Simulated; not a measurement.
# C6H5NO2: a spread of methods and bases, part 2 of 2

Gaussian basis; the settings change from run to run. Earlier steps stand in the parts before.

### Step 6. r2SCAN/def2-SVP

Options: D3(BJ) dispersion, high accuracy.

Input file in.yaml:

```yaml
crystal:
  periodic: [false, false, false]
  atoms:
    - {symbol: O, position_ang: [2.706726, -1.308398, -0.615299]}
    - {symbol: N, position_ang: [1.794448, -1.451795, 0.169319]}
    - {symbol: O, position_ang: [1.750513, -2.297702, 1.035894]}
    - {symbol: C, position_ang: [0.656878, -0.531535, 0.061949]}
    - {symbol: C, position_ang: [0.681999, 0.448278, -0.914661]}
    - {symbol: C, position_ang: [-0.394763, 1.313202, -1.009607]}
    - {symbol: C, position_ang: [-1.468398, 1.188049, -0.138544]}
    - {symbol: C, position_ang: [-1.471795, 0.196963, 0.833486]}
    - {symbol: C, position_ang: [-0.401967, -0.675068, 0.940968]}
    - {symbol: H, position_ang: [1.533837, 0.517803, -1.577008]}
    - {symbol: H, position_ang: [-0.395232, 2.087808, -1.766843]}
    - {symbol: H, position_ang: [-2.308637, 1.868008, -0.217734]}
    - {symbol: H, position_ang: [-2.311201, 0.102063, 1.511580]}
    - {symbol: H, position_ang: [-0.372409, -1.457666, 1.686512]}
basis:
  gaussian: {orbitals: def2-SVP}
hamiltonian: {xc: {name: r2SCAN}, dispersion: d3bj}
accuracy: high
output: {forces: true}
```

Run with:

```sh
> dft run in.yaml --threads 2 --pin off --events-out ev --progress --plain --max-ram 32768MiB --backend cpu
```

The log of the run (excerpt; [...] marks lines left out):

```text
Warning: the engine holds no damping parameters fitted to this dispersion correction and functional, so the run takes those fitted to r2scan beside the three-body term, which d3bj leaves out (hamiltonian.dispersion, under Limitations)
Functional definition: r2SCAN
  name "r2SCAN"
  cite "Furness, Kaplan, Ning, Perdew & Sun, J. Phys. Chem. Lett. 11, 8208 (2020) doi:10.1021/acs.jpclett.0c02405"
  cite "Furness, Kaplan, Ning, Perdew & Sun, J. Phys. Chem. Lett. 11, 9248 (2020) doi:10.1021/acs.jpclett.0c03077"
  parent r2scan
[...]
3690 factors; integrals over basis functions are off by at most 1.6e-8 eV
[...]
mean field -11869.59905343 eV, -436.1997197104 hartree, gradient 7.2e-8 eV, S^2 0.000000; 0 other end points of the search recorded, 0 dependent functions left out
[...]
reference -11869.59905413 eV, -436.1997197361 hartree; 32, 32 occupied and 119, 119 virtual orbitals, 3690 factors
Total energy: -11869.71266335 eV, -436.2038947978 hartree
[...]
Atom 3 at     0.656878    -0.531535     0.061949 Å, force     0.175768    -0.142327     0.015981 eV/Å
Atom 4 at     0.681999     0.448278    -0.914661 Å, force     0.162552     0.074403    -0.185294 eV/Å
Atom 5 at    -0.394763     1.313202    -1.009607 Å, force    -0.002044     0.153048    -0.149232 eV/Å
Atom 6 at    -1.468398     1.188049    -0.138544 Å, force    -0.193539     0.157165    -0.017919 eV/Å
Atom 7 at    -1.471795     0.196963     0.833486 Å, force    -0.166530    -0.017343     0.132850 eV/Å
Atom 8 at    -0.401967    -0.675068     0.940968 Å, force    -0.059808    -0.156416     0.195872 eV/Å
Atom 9 at     1.533837     0.517803    -1.577008 Å, force     0.291539     0.006480    -0.209960 eV/Å
Atom 10 at    -0.395232     2.087808    -1.766843 Å, force    -0.003230     0.264847    -0.257158 eV/Å
Atom 11 at    -2.308637     1.868008    -0.217734 Å, force    -0.280646     0.226990    -0.026561 eV/Å
Atom 12 at    -2.311201     0.102063     1.511580 Å, force    -0.287556    -0.029843     0.229600 eV/Å
Atom 13 at    -0.372409    -1.457666     1.686512 Å, force     0.028825    -0.265702     0.240105 eV/Å
Dipole moment:    -0.705619     0.570906    -0.066566 e Å
```

Wall time 32 s (2 threads of AMD EPYC 7R13, shared host).

Largest force 0.827 eV/Å, dipole 4.37 D.

### Step 7. wB97/def2-TZVPP

Edit in.yaml of step 6 so:

```diff
@@ -18,5 +18,4 @@
 basis:
-  gaussian: {orbitals: def2-SVP}
-hamiltonian: {xc: {name: r2SCAN}, dispersion: d3bj}
-accuracy: high
+  gaussian: {orbitals: def2-TZVPP}
+hamiltonian: {xc: {name: wB97}}
 output: {forces: true}
```

Run with:

```sh
> dft run in.yaml --threads 2 --pin off --events-out ev --progress --plain --max-ram 32768MiB --backend cuda --devices 0, --max-vram 18GiB
```

The log of the run (excerpt; [...] marks lines left out):

```text
Functional definition: wB97
  name "wB97"
  cite "Chai & Head-Gordon, J. Chem. Phys. 128, 084106 (2008) doi:10.1063/1.2834918"
  cite "Becke, J. Chem. Phys. 107, 8554 (1997) doi:10.1063/1.475007"
[...]
  # The coefficients of nought are those of the uniform gas.
[...]
      + integral(e_c_pw_opposite_spin*poly(b97_u_opposite, 1, cos1, cos2, cos3, cos4))
1832 factors; their error is unknown
523 factors; integrals over basis functions are off by at most 1.5e-5 eV
[...]
mean field -11887.07443424 eV, -436.8419281099 hartree, gradient 8.6e-5 eV, S^2 0.000000; 0 other end points of the search recorded, 0 dependent functions left out
[...]
reference -11887.07442389 eV, -436.8419277295 hartree; 32, 32 occupied and 317, 317 virtual orbitals, 1832 factors
Total energy: -11887.07442389 eV, -436.8419277295 hartree
[...]
Atom 4 at     0.681999     0.448278    -0.914661 Å, force     0.088008    -0.026943    -0.033546 eV/Å
Atom 5 at    -0.394763     1.313202    -1.009607 Å, force    -0.029615     0.082808    -0.061480 eV/Å
Atom 6 at    -1.468398     1.188049    -0.138544 Å, force    -0.056468     0.046299    -0.004962 eV/Å
Atom 7 at    -1.471795     0.196963     0.833486 Å, force    -0.093828     0.016378     0.049357 eV/Å
Atom 8 at    -0.401967    -0.675068     0.940968 Å, force     0.040954    -0.076166     0.046672 eV/Å
Atom 9 at     1.533837     0.517803    -1.577008 Å, force     0.022871     0.012190    -0.028017 eV/Å
Atom 10 at    -0.395232     2.087808    -1.766843 Å, force    -0.000325     0.022171    -0.021940 eV/Å
Atom 11 at    -2.308637     1.868008    -0.217734 Å, force    -0.025696     0.020663    -0.002539 eV/Å
Atom 12 at    -2.311201     0.102063     1.511580 Å, force    -0.024247    -0.002604     0.019473 eV/Å
Atom 13 at    -0.372409    -1.457666     1.686512 Å, force    -0.010449    -0.022301     0.029084 eV/Å
Dipole moment:    -0.727430     0.588555    -0.068622 e Å
```

Wall time 6.5 s (1 × H100 (card shared with other runs) with 2 threads of AMD EPYC 7R13, shared host); peak host memory 0.96 GiB.

Largest force 0.274 eV/Å, dipole 4.51 D.

### Step 8. SVWN5/aug-cc-pVTZ

This run has unrestricted orbitals, a grid of angular degree 47.

Edit in.yaml of step 7 so:

```diff
@@ -18,4 +18,4 @@
 basis:
-  gaussian: {orbitals: def2-TZVPP}
-hamiltonian: {xc: {name: wB97}}
-output: {forces: true}
+  gaussian: {orbitals: aug-cc-pVTZ, final_grid: {core_spheres: 20, valence_spheres: 16, degree: 47}}
+magnetization: {spin_polarized: true, initial_magnetization: 0}
+hamiltonian: {xc: {name: SVWN5}}
```

Launched as before.

The log of the run:

```text
Functional definition: SVWN5
  name "SVWN5"
  cite "Dirac, Proc. Camb. Phil. Soc. 26, 376 (1930) doi:10.1017/S0305004100016108"
  cite "Slater, Phys. Rev. 81, 385 (1951) doi:10.1103/PhysRev.81.385"
  cite "Vosko, Wilk & Nusair, Can. J. Phys. 58, 1200 (1980) doi:10.1139/p80-159"
  exchange = slater_x
  correlation = vwn5_c
2145 factors; their error is unknown
mean field evaluation 1: about -11772.8048 eV, gradient 6.5e1 eV
mean field evaluation 2: about -11718.1045 eV, gradient 1.2e2 eV
mean field evaluation 4: about -11791.2186 eV, gradient 1.2e1 eV
mean field evaluation 8: about -11791.9172 eV, gradient 3.3e-1 eV
mean field evaluation 16: about -11791.8570 eV, gradient 2.7e-3 eV
mean field -11791.85699150 eV, -433.3427516299 hartree, gradient 1.4e-5 eV, S^2 0.000000; 0 other end points of the search recorded, 0 dependent functions left out
reference -11791.85706529 eV, -433.3427543418 hartree; 32, 32 occupied and 497, 497 virtual orbitals, 2145 factors
Total energy: -11791.85706529 eV, -433.3427543418 hartree
```

It took 9.1 s on 1 × H100 (card shared with other runs) with 2 threads of AMD EPYC 7R13, shared host; peak host memory 1.2 GiB.

⟨S²⟩ 0.000.

### Step 9. wB97/cc-pVTZ-DK

Edit in.yaml of step 8 so:

```diff
@@ -18,4 +18,4 @@
 basis:
-  gaussian: {orbitals: aug-cc-pVTZ, final_grid: {core_spheres: 20, valence_spheres: 16, degree: 47}}
-magnetization: {spin_polarized: true, initial_magnetization: 0}
-hamiltonian: {xc: {name: SVWN5}}
+  gaussian: {orbitals: cc-pVTZ-DK}
+hamiltonian: {xc: {name: wB97}}
+output: {forces: true}
```

Launched as before.

The log of the run (excerpt; [...] marks lines left out):

```text
Functional definition: wB97
  name "wB97"
  cite "Chai & Head-Gordon, J. Chem. Phys. 128, 084106 (2008) doi:10.1063/1.2834918"
  cite "Becke, J. Chem. Phys. 107, 8554 (1997) doi:10.1063/1.475007"
[...]
  # The coefficients of nought are those of the uniform gas.
[...]
      + integral(e_c_pw_opposite_spin*poly(b97_u_opposite, 1, cos1, cos2, cos3, cos4))
1802 factors; their error is unknown
523 factors; integrals over basis functions are off by at most 2.0e-5 eV
[...]
mean field -11892.72717284 eV, -437.0496624218 hartree, gradient 4.6e-5 eV, S^2 0.000000; 0 other end points of the search recorded, 0 dependent functions left out
[...]
reference -11892.72716321 eV, -437.0496620678 hartree; 32, 32 occupied and 308, 308 virtual orbitals, 1802 factors
Total energy: -11892.72716321 eV, -437.0496620678 hartree
Relativity: scalar
[...]
Atom 4 at     0.681999     0.448278    -0.914661 Å, force     0.090248    -0.026066    -0.035950 eV/Å
Atom 5 at    -0.394763     1.313202    -1.009607 Å, force    -0.029139     0.085475    -0.064387 eV/Å
Atom 6 at    -1.468398     1.188049    -0.138544 Å, force    -0.058845     0.048222    -0.005186 eV/Å
Atom 7 at    -1.471795     0.196963     0.833486 Å, force    -0.096653     0.015617     0.052045 eV/Å
Atom 8 at    -0.401967    -0.675068     0.940968 Å, force     0.040281    -0.078311     0.049222 eV/Å
Atom 9 at     1.533837     0.517803    -1.577008 Å, force     0.008777     0.005090    -0.011291 eV/Å
Atom 10 at    -0.395232     2.087808    -1.766843 Å, force    -0.001239     0.008832    -0.008263 eV/Å
Atom 11 at    -2.308637     1.868008    -0.217734 Å, force    -0.010950     0.008731    -0.001148 eV/Å
Atom 12 at    -2.311201     0.102063     1.511580 Å, force    -0.009906    -0.000132     0.007060 eV/Å
Atom 13 at    -0.372409    -1.457666     1.686512 Å, force    -0.004495    -0.008612     0.011592 eV/Å
Dipole moment:    -0.708368     0.573134    -0.066823 e Å
```

Wall time 7.5 s (1 × H100 (card shared with other runs) with 2 threads of AMD EPYC 7R13, shared host); peak host memory 0.96 GiB.

Largest force 0.308 eV/Å, dipole 4.39 D.

### Step 10. The runs in one table

```
              level  charge  multiplicity               geometry  functions  energy (eV)     time
    revPBE0/cc-pVDZ       0             1  relaxed, point charge        151   -11882.258    6.5 s
     wB97M-V/6-31G*       0             3  relaxed, point charge        145   -11876.467  1.7 min
rPW86-PBE/6-31++G**      -1             2                 shaken        201   -11905.252     91 s
        SPW92/6-31G       0             1                relaxed         91   -11782.650    3.4 s
    r2SCAN/def2-SVP       0             1                relaxed        151   -11869.713     32 s
    wB97/def2-TZVPP       0             1                relaxed        349   -11887.074    6.5 s
  SVWN5/aug-cc-pVTZ       0             1                relaxed        529   -11791.857    9.1 s
    wB97/cc-pVTZ-DK       0             1                relaxed        340   -11892.727    7.5 s
```

### Step 11. Results

What follows sums up all 2 parts.

| quantity | value |
| --- | --- |
| runs | 8 |
| quickest | SPW92/6-31G, 3.4 s |
| slowest | wB97M-V/6-31G*, 1.7 min |
| spread of total energies, same state and geometry | 110.1 eV |
| dipole, same state and geometry | 4.37 to 4.59 D |

What this shows: Run time spans a factor of 30, from SPW92/6-31G to wB97M-V/6-31G*. The jobs differ in tasks and options as well as level. The totals spread over 110 eV; they can't be compared across methods or bases. At the PBE0-D4/def2-TZVP geometry and in the same state, runs without warnings or point charges leave forces up to 3.55 eV/Å (SPW92/6-31G). At that geometry and state the dipole changes by 5 % between the lowest and highest value.
